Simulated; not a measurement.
# The bromine atom (doublet): density functionals in def2-SVPD, part 2 of 2

Gaussian basis; def2-SVPD, all electrons in the functionals, frozen cores in the correlation of double hybrids and RPA.

### 11 r2SCAN0 (unrestricted)

Input file in.yaml:

```yaml
crystal:
  periodic: [false, false, false]
  atoms:
    - {symbol: Br, position_ang: [0.000000, 0.000000, 0.000000]}
basis:
  gaussian: {orbitals: def2-SVPD}
magnetization: {spin_polarized: true, initial_magnetization: 1}
hamiltonian: {xc: {name: r2SCAN0}}
```

Run with:

```sh
$ dft run in.yaml --threads 1 --pin off --events-out ev --progress --plain --max-ram 3916MiB
```

Log, shortened:

```text
Functional definition: r2SCAN0
  name "r2SCAN0"
  cite "Bursch, Neugebauer, Ehlert & Grimme, J. Chem. Phys. 156, 134105 (2022) doi:10.1063/5.0086040"
  cite "Furness, Kaplan, Ning, Perdew & Sun, J. Phys. Chem. Lett. 11, 8208 (2020) doi:10.1021/acs.jpclett.0c02405"
  cite "Furness, Kaplan, Ning, Perdew & Sun, J. Phys. Chem. Lett. 11, 9248 (2020) doi:10.1021/acs.jpclett.0c03077"
  parent r2scan
[...]
276 factors; integrals over basis functions are off by at most 5.7e-5 eV
[...]
mean field -70036.39618033 eV, -2573.7900872527 hartree, gradient 3.7e-6 eV, S^2 0.753558; 0 other end points of the search recorded, 0 dependent functions left out
reference -70036.39619954 eV, -2573.7900879588 hartree; 18, 17 occupied and 23, 24 virtual orbitals, 276 factors
Total energy: -70036.39619954 eV, -2573.7900879588 hartree
```

Wall time 1.5 s (1 thread of Intel Xeon, shared host).

From the report: ⟨S²⟩ of the determinant 0.754 (pure doublet: 0.75).

### 12 BHLYP (unrestricted)

in.yaml: that of step 11 with these lines changed.

```diff
@@ -7,2 +7,2 @@
 magnetization: {spin_polarized: true, initial_magnetization: 1}
-hamiltonian: {xc: {name: r2SCAN0}}
+hamiltonian: {xc: {name: BHLYP}}
```

Same command.

Log:

```text
Functional definition: BHLYP
  name "BHLYP"
  cite "Becke, J. Chem. Phys. 98, 1372 (1993) doi:10.1063/1.464304"
  cite "Becke, Phys. Rev. A 38, 3098 (1988) doi:10.1103/PhysRevA.38.3098"
  cite "Lee, Yang & Parr, Phys. Rev. B 37, 785 (1988) doi:10.1103/PhysRevB.37.785"
  parameter a = 0.5
  exchange = (1 - a)*b88_x + a*exact_x
  correlation = lyp_c
276 factors; integrals over basis functions are off by at most 5.7e-5 eV
mean field evaluation 1: about -70036.5536 eV, gradient 2.9e0 eV
mean field evaluation 2: about -70036.6021 eV, gradient 8.5e-1 eV
mean field evaluation 4: about -70036.6059 eV, gradient 3.9e-1 eV
mean field evaluation 8: about -70036.6064 eV, gradient 2.0e-3 eV
mean field -70036.60640181 eV, -2573.7978127496 hartree, gradient 7.4e-6 eV, S^2 0.752797; 0 other end points of the search recorded, 0 dependent functions left out
reference -70036.60651813 eV, -2573.7978170243 hartree; 18, 17 occupied and 23, 24 virtual orbitals, 276 factors
Total energy: -70036.60651813 eV, -2573.7978170243 hartree
```

Run time: 0.64 s. Hardware: 1 thread of Intel Xeon, shared host.

From the report: ⟨S²⟩ of the determinant 0.753 (pure doublet: 0.75).

### 13 CAM-B3LYP (unrestricted)

in.yaml: that of step 12 with these lines changed.

```diff
@@ -7,2 +7,2 @@
 magnetization: {spin_polarized: true, initial_magnetization: 1}
-hamiltonian: {xc: {name: BHLYP}}
+hamiltonian: {xc: {name: CAM-B3LYP}}
```

Launched as before.

Log, shortened:

```text
Functional definition: CAM-B3LYP
  name "CAM-B3LYP"
  cite "Yanai, Tew & Handy, Chem. Phys. Lett. 393, 51 (2004) doi:10.1016/j.cplett.2004.06.011"
  cite "Iikura, Tsuneda, Yanai & Hirao, J. Chem. Phys. 115, 3540 (2001) doi:10.1063/1.1383587"
  cite "Becke, Phys. Rev. A 38, 3098 (1988) doi:10.1103/PhysRevA.38.3098"
  cite "Lee, Yang & Parr, Phys. Rev. B 37, 785 (1988) doi:10.1103/PhysRevB.37.785"
  cite "Vosko, Wilk & Nusair, Can. J. Phys. 58, 1200 (1980) doi:10.1139/p80-159"
[...]
  # Exact exchange under (alpha + beta erf(omega r))/r, Becke's under what is left of 1/r.
[...]
276 factors; integrals over basis functions are off by at most 5.7e-5 eV
77 factors; integrals over basis functions are off by at most 5.3e-5 eV
[...]
mean field -70040.17571085 eV, -2573.9289824374 hartree, gradient 1.5e-5 eV, S^2 0.751920; 0 other end points of the search recorded, 0 dependent functions left out
reference -70040.17579321 eV, -2573.9289854641 hartree; 18, 17 occupied and 23, 24 virtual orbitals, 276 factors
Total energy: -70040.17579321 eV, -2573.9289854641 hartree
```

Wall time 0.97 s (1 thread of Intel Xeon, shared host).

From the report: ⟨S²⟩ of the determinant 0.752 (pure doublet: 0.75).

### 14 wB97X-V (unrestricted)

in.yaml: that of step 13 with these lines changed.

```diff
@@ -7,2 +7,2 @@
 magnetization: {spin_polarized: true, initial_magnetization: 1}
-hamiltonian: {xc: {name: CAM-B3LYP}}
+hamiltonian: {xc: {name: wB97X-V}}
```

Same command.

Log, shortened:

```text
Functional definition: wB97X-V
  name "wB97X-V"
  cite "Mardirossian & Head-Gordon, Phys. Chem. Chem. Phys. 16, 9904 (2014) doi:10.1039/C3CP54374A"
  cite "Becke, J. Chem. Phys. 107, 8554 (1997) doi:10.1063/1.475007"
  cite "Vydrov & Van Voorhis, J. Chem. Phys. 133, 244103 (2010) doi:10.1063/1.3521275"
[...]
      + integral(e_c_pw_opposite_spin*poly(b97_u_opposite, cos0, cos1)) + vv10(b, c)
276 factors; integrals over basis functions are off by at most 5.7e-5 eV
77 factors; integrals over basis functions are off by at most 2.7e-5 eV
[...]
mean field -70030.27781834 eV, -2573.5652415968 hartree, gradient 3.0e-5 eV, S^2 0.751902; 0 other end points of the search recorded, 0 dependent functions left out
reference -70030.27781668 eV, -2573.5652415357 hartree; 18, 17 occupied and 23, 24 virtual orbitals, 276 factors
Total energy: -70030.27781668 eV, -2573.5652415357 hartree
```

It took 1.5 s on 1 thread of Intel Xeon, shared host.

From the report: ⟨S²⟩ of the determinant 0.752 (pure doublet: 0.75).

### 15 wB97M-V (unrestricted)

in.yaml: that of step 14 with these lines changed.

```diff
@@ -7,2 +7,3 @@
 magnetization: {spin_polarized: true, initial_magnetization: 1}
-hamiltonian: {xc: {name: wB97X-V}}
+hamiltonian: {xc: {name: wB97M-V}}
+output: {orbitals: {seedname: orbitals}}
```

Launched as before.

Log, shortened:

```text
Functional definition: wB97M-V
  name "wB97M-V"
  cite "Mardirossian & Head-Gordon, J. Chem. Phys. 144, 214110 (2016) doi:10.1063/1.4952647"
  cite "Becke, J. Chem. Phys. 107, 8554 (1997) doi:10.1063/1.475007"
  cite "Vydrov & Van Voorhis, J. Chem. Phys. 133, 244103 (2010) doi:10.1063/1.3521275"
  # Of w^i u^j: cxij and so on, Table III.
[...]
  gx(w, u) = 1 - cx + cx01*u + cx10*w
  gss(w, u) = css00 + css04*u^4 + css10*w + css20*w^2 + css43*w^4*u^3
  gos(w, u) = cos00 + cos10*w + (cos20 + cos21*u)*w^2 + (cos60 + cos61*u)*w^6
[...]
      + integral(e_c_pw_mod_opposite_spin*gos(b97_w_opposite, b97_u_opposite)) + vv10(b, c)
276 factors; integrals over basis functions are off by at most 5.7e-5 eV
77 factors; integrals over basis functions are off by at most 2.7e-5 eV
[...]
mean field -70032.88280255 eV, -2573.6609730010 hartree, gradient 1.9e-5 eV, S^2 0.751786; 0 other end points of the search recorded, 0 dependent functions left out
reference -70032.88284508 eV, -2573.6609745638 hartree; 18, 17 occupied and 23, 24 virtual orbitals, 276 factors
Total energy: -70032.88284508 eV, -2573.6609745638 hartree
```

Run time: 2 s. Hardware: 1 thread of Intel Xeon, shared host.

From the report: ⟨S²⟩ of the determinant 0.752 (pure doublet: 0.75).

### 16 HSE06 (unrestricted)

in.yaml: that of step 15 with these lines changed.

```diff
@@ -7,3 +7,2 @@
 magnetization: {spin_polarized: true, initial_magnetization: 1}
-hamiltonian: {xc: {name: wB97M-V}}
-output: {orbitals: {seedname: orbitals}}
+hamiltonian: {xc: {name: HSE06}}
```

Same command.

Log, shortened:

```text
Functional definition: HSE06
  name "HSE06"
  cite "Heyd, Scuseria & Ernzerhof, J. Chem. Phys. 118, 8207 (2003) doi:10.1063/1.1564060"
  cite "Krukau, Vydrov, Izmaylov & Scuseria, J. Chem. Phys. 125, 224106 (2006) doi:10.1063/1.2404663"
  cite "Heyd & Scuseria, J. Chem. Phys. 120, 7274 (2004) doi:10.1063/1.1668634"
  cite "Ernzerhof & Perdew, J. Chem. Phys. 109, 3313 (1998) doi:10.1063/1.476928"
  cite "Perdew, Burke & Ernzerhof, Phys. Rev. Lett. 77, 3865 (1996) doi:10.1103/PhysRevLett.77.3865"
  parent pbe
[...]
  # The whole range is PBE's own exchange, as in plane waves. The composition of these papers is wPBEh.
[...]
276 factors; integrals over basis functions are off by at most 5.7e-5 eV
26 factors; integrals over basis functions are off by at most 2.0e-5 eV
[...]
mean field -70028.69946389 eV, -2573.5072381407 hartree, gradient 5.1e-5 eV, S^2 0.752311; 0 other end points of the search recorded, 0 dependent functions left out
reference -70028.69950410 eV, -2573.5072396184 hartree; 18, 17 occupied and 23, 24 virtual orbitals, 276 factors
Total energy: -70028.69950410 eV, -2573.5072396184 hartree
```

Run time: 0.61 s. Hardware: 1 thread of Intel Xeon, shared host.

From the report: ⟨S²⟩ of the determinant 0.752 (pure doublet: 0.75).

### 17 B2PLYP (unrestricted)

in.yaml: that of step 16 with these lines changed.

```diff
@@ -7,2 +7,3 @@
 magnetization: {spin_polarized: true, initial_magnetization: 1}
-hamiltonian: {xc: {name: HSE06}}
+hamiltonian: {xc: {name: B2PLYP}}
+correlation: {electrons: outside_noble_gas}
```

The command is unchanged.

Log, shortened:

```text
Functional definition: B2PLYP
  name "B2PLYP"
  cite "Grimme, J. Chem. Phys. 124, 034108 (2006) doi:10.1063/1.2148954"
  cite "Becke, Phys. Rev. A 38, 3098 (1988) doi:10.1103/PhysRevA.38.3098"
  cite "Lee, Yang & Parr, Phys. Rev. B 37, 785 (1988) doi:10.1103/PhysRevB.37.785"
[...]
276 factors; integrals over basis functions are off by at most 5.7e-5 eV
[...]
mean field -70024.16593330 eV, -2573.3406339643 hartree, gradient 4.5e-7 eV, S^2 0.753259; 0 other end points of the search recorded, 0 dependent functions left out
14 core orbitals not correlated: weight in the atoms' cores, before any rotation towards them, 1.000 or more for the frozen orbitals, at most 0.000 for the correlated occupied ones
reference -70024.16604147 eV, -2573.3406379397 hartree; 4, 3 occupied and 23, 24 virtual orbitals, 276 factors
second order -3.40759264 eV of doubles, -0.00000000 eV of singles
Total energy: -70025.08609149 eV, -2573.3744491540 hartree
```

It took 0.7 s on 1 thread of Intel Xeon, shared host.

From the report: ⟨S²⟩ of the determinant 0.753 (pure doublet: 0.75).

### 18 PBE-QIDH (unrestricted)

in.yaml: that of step 17 with these lines changed.

```diff
@@ -7,3 +7,3 @@
 magnetization: {spin_polarized: true, initial_magnetization: 1}
-hamiltonian: {xc: {name: B2PLYP}}
+hamiltonian: {xc: {name: PBE-QIDH}}
 correlation: {electrons: outside_noble_gas}
```

Same command.

Log, shortened:

```text
Functional definition: PBE-QIDH
  name "PBE-QIDH"
  cite "Brémond, Sancho-García, Pérez-Jiménez & Adamo, J. Chem. Phys. 141, 031101 (2014) doi:10.1063/1.4890314"
  cite "Perdew, Burke & Ernzerhof, Phys. Rev. Lett. 77, 3865 (1996) doi:10.1103/PhysRevLett.77.3865"
[...]
276 factors; integrals over basis functions are off by at most 5.7e-5 eV
[...]
mean field -70017.64940056 eV, -2573.1011558033 hartree, gradient 1.3e-6 eV, S^2 0.754469; 0 other end points of the search recorded, 0 dependent functions left out
14 core orbitals not correlated: weight in the atoms' cores, before any rotation towards them, 1.000 or more for the frozen orbitals, at most 0.000 for the correlated occupied ones
reference -70017.64941367 eV, -2573.1011562850 hartree; 4, 3 occupied and 23, 24 virtual orbitals, 276 factors
second order -3.14959778 eV of doubles, -0.00000000 eV of singles
Total energy: -70018.69927960 eV, -2573.1397381462 hartree
```

Wall time 1.1 s (1 thread of Intel Xeon, shared host).

From the report: ⟨S²⟩ of the determinant 0.754 (pure doublet: 0.75).

### 19 RPA-PBE

Input file in.yaml:

```yaml
crystal:
  periodic: [false, false, false]
  atoms:
    - {symbol: Br, position_ang: [0.000000, 0.000000, 0.000000]}
basis:
  gaussian: {orbitals: def2-SVPD}
magnetization: {spin_polarized: true, initial_magnetization: 1}
hamiltonian: {xc: {name: PBE}}
correlation: {method: rpa, electrons: outside_noble_gas}
```

The command is unchanged.

Log, shortened:

```text
Functional definition: PBE
  name "PBE"
  cite "Perdew, Burke & Ernzerhof, Phys. Rev. Lett. 77, 3865 (1996) doi:10.1103/PhysRevLett.77.3865"
  parent pbe
[...]
276 factors; integrals over basis functions are off by at most 5.7e-5 eV
[...]
mean field -70026.10638033 eV, -2573.4119440774 hartree, gradient 3.0e-7 eV, S^2 0.751422; 3 other end points of the search recorded, 0 dependent functions left out
14 core orbitals not correlated: weight in the atoms' cores, before any rotation towards them, 1.000 or more for the frozen orbitals, at most 0.000 for the correlated occupied ones
reference -69989.73541461 eV, -2572.0753357405 hartree; 4, 3 occupied and 23, 24 virtual orbitals, 276 factors
Total energy: -69995.03549651 eV, -2572.2701101575 hartree
```

It took 1.6 s on 1 thread of Intel Xeon, shared host.

From the report: ⟨S²⟩ of the determinant 0.751 (pure doublet: 0.75).

### 20 Side by side

| functional | energy (eV) | ⟨S²⟩ | time |
| --- | --- | --- | --- |
| SPW92 | -69939.3249 | 0.751 | 0.49 s |
| PBE | -70026.1064 | 0.751 | 1 s |
| BLYP | -70037.4634 | 0.751 | 1.6 s |
| revPBE | -70030.7263 | 0.752 | 1.2 s |
| r2SCAN | -70036.4115 | 0.753 | 1.7 s |
| B97M-V | -70024.2370 | 0.753 | 2.1 s |
| PBE0 | -70028.5766 | 0.752 | 0.68 s |
| B3LYP | -70037.5159 | 0.752 | 0.79 s |
| r2SCANh | -70036.4030 | 0.753 | 1.9 s |
| r2SCAN0 | -70036.3962 | 0.754 | 1.5 s |
| BHLYP | -70036.6065 | 0.753 | 0.64 s |
| CAM-B3LYP | -70040.1758 | 0.752 | 0.97 s |
| wB97X-V | -70030.2778 | 0.752 | 1.5 s |
| wB97M-V | -70032.8828 | 0.752 | 2 s |
| HSE06 | -70028.6995 | 0.752 | 0.61 s |
| B2PLYP | -70025.0861 | 0.753 | 0.7 s |
| PBE-QIDH | -70018.6993 | 0.754 | 1.1 s |
| RPA-PBE | -69995.0355 | 0.751 | 1.6 s |

Orbital levels of the runs that wrote orbitals: PBE HOMO -7.46, LUMO -7.39 eV; PBE0 HOMO -8.79, LUMO -6.13 eV; wB97M-V HOMO -11.10, LUMO -3.88 eV.

### 21 Results

What follows sums up all 2 parts.

| quantity | value |
| --- | --- |
| spread of total energies | 100.9 eV |
| quickest, slowest | SPW92 0.49 s, B97M-V 2.1 s |

Total energies of different functionals can't be ranked; only differences within one functional count. These atomic energies are the zero for atomisation energies at the same level.
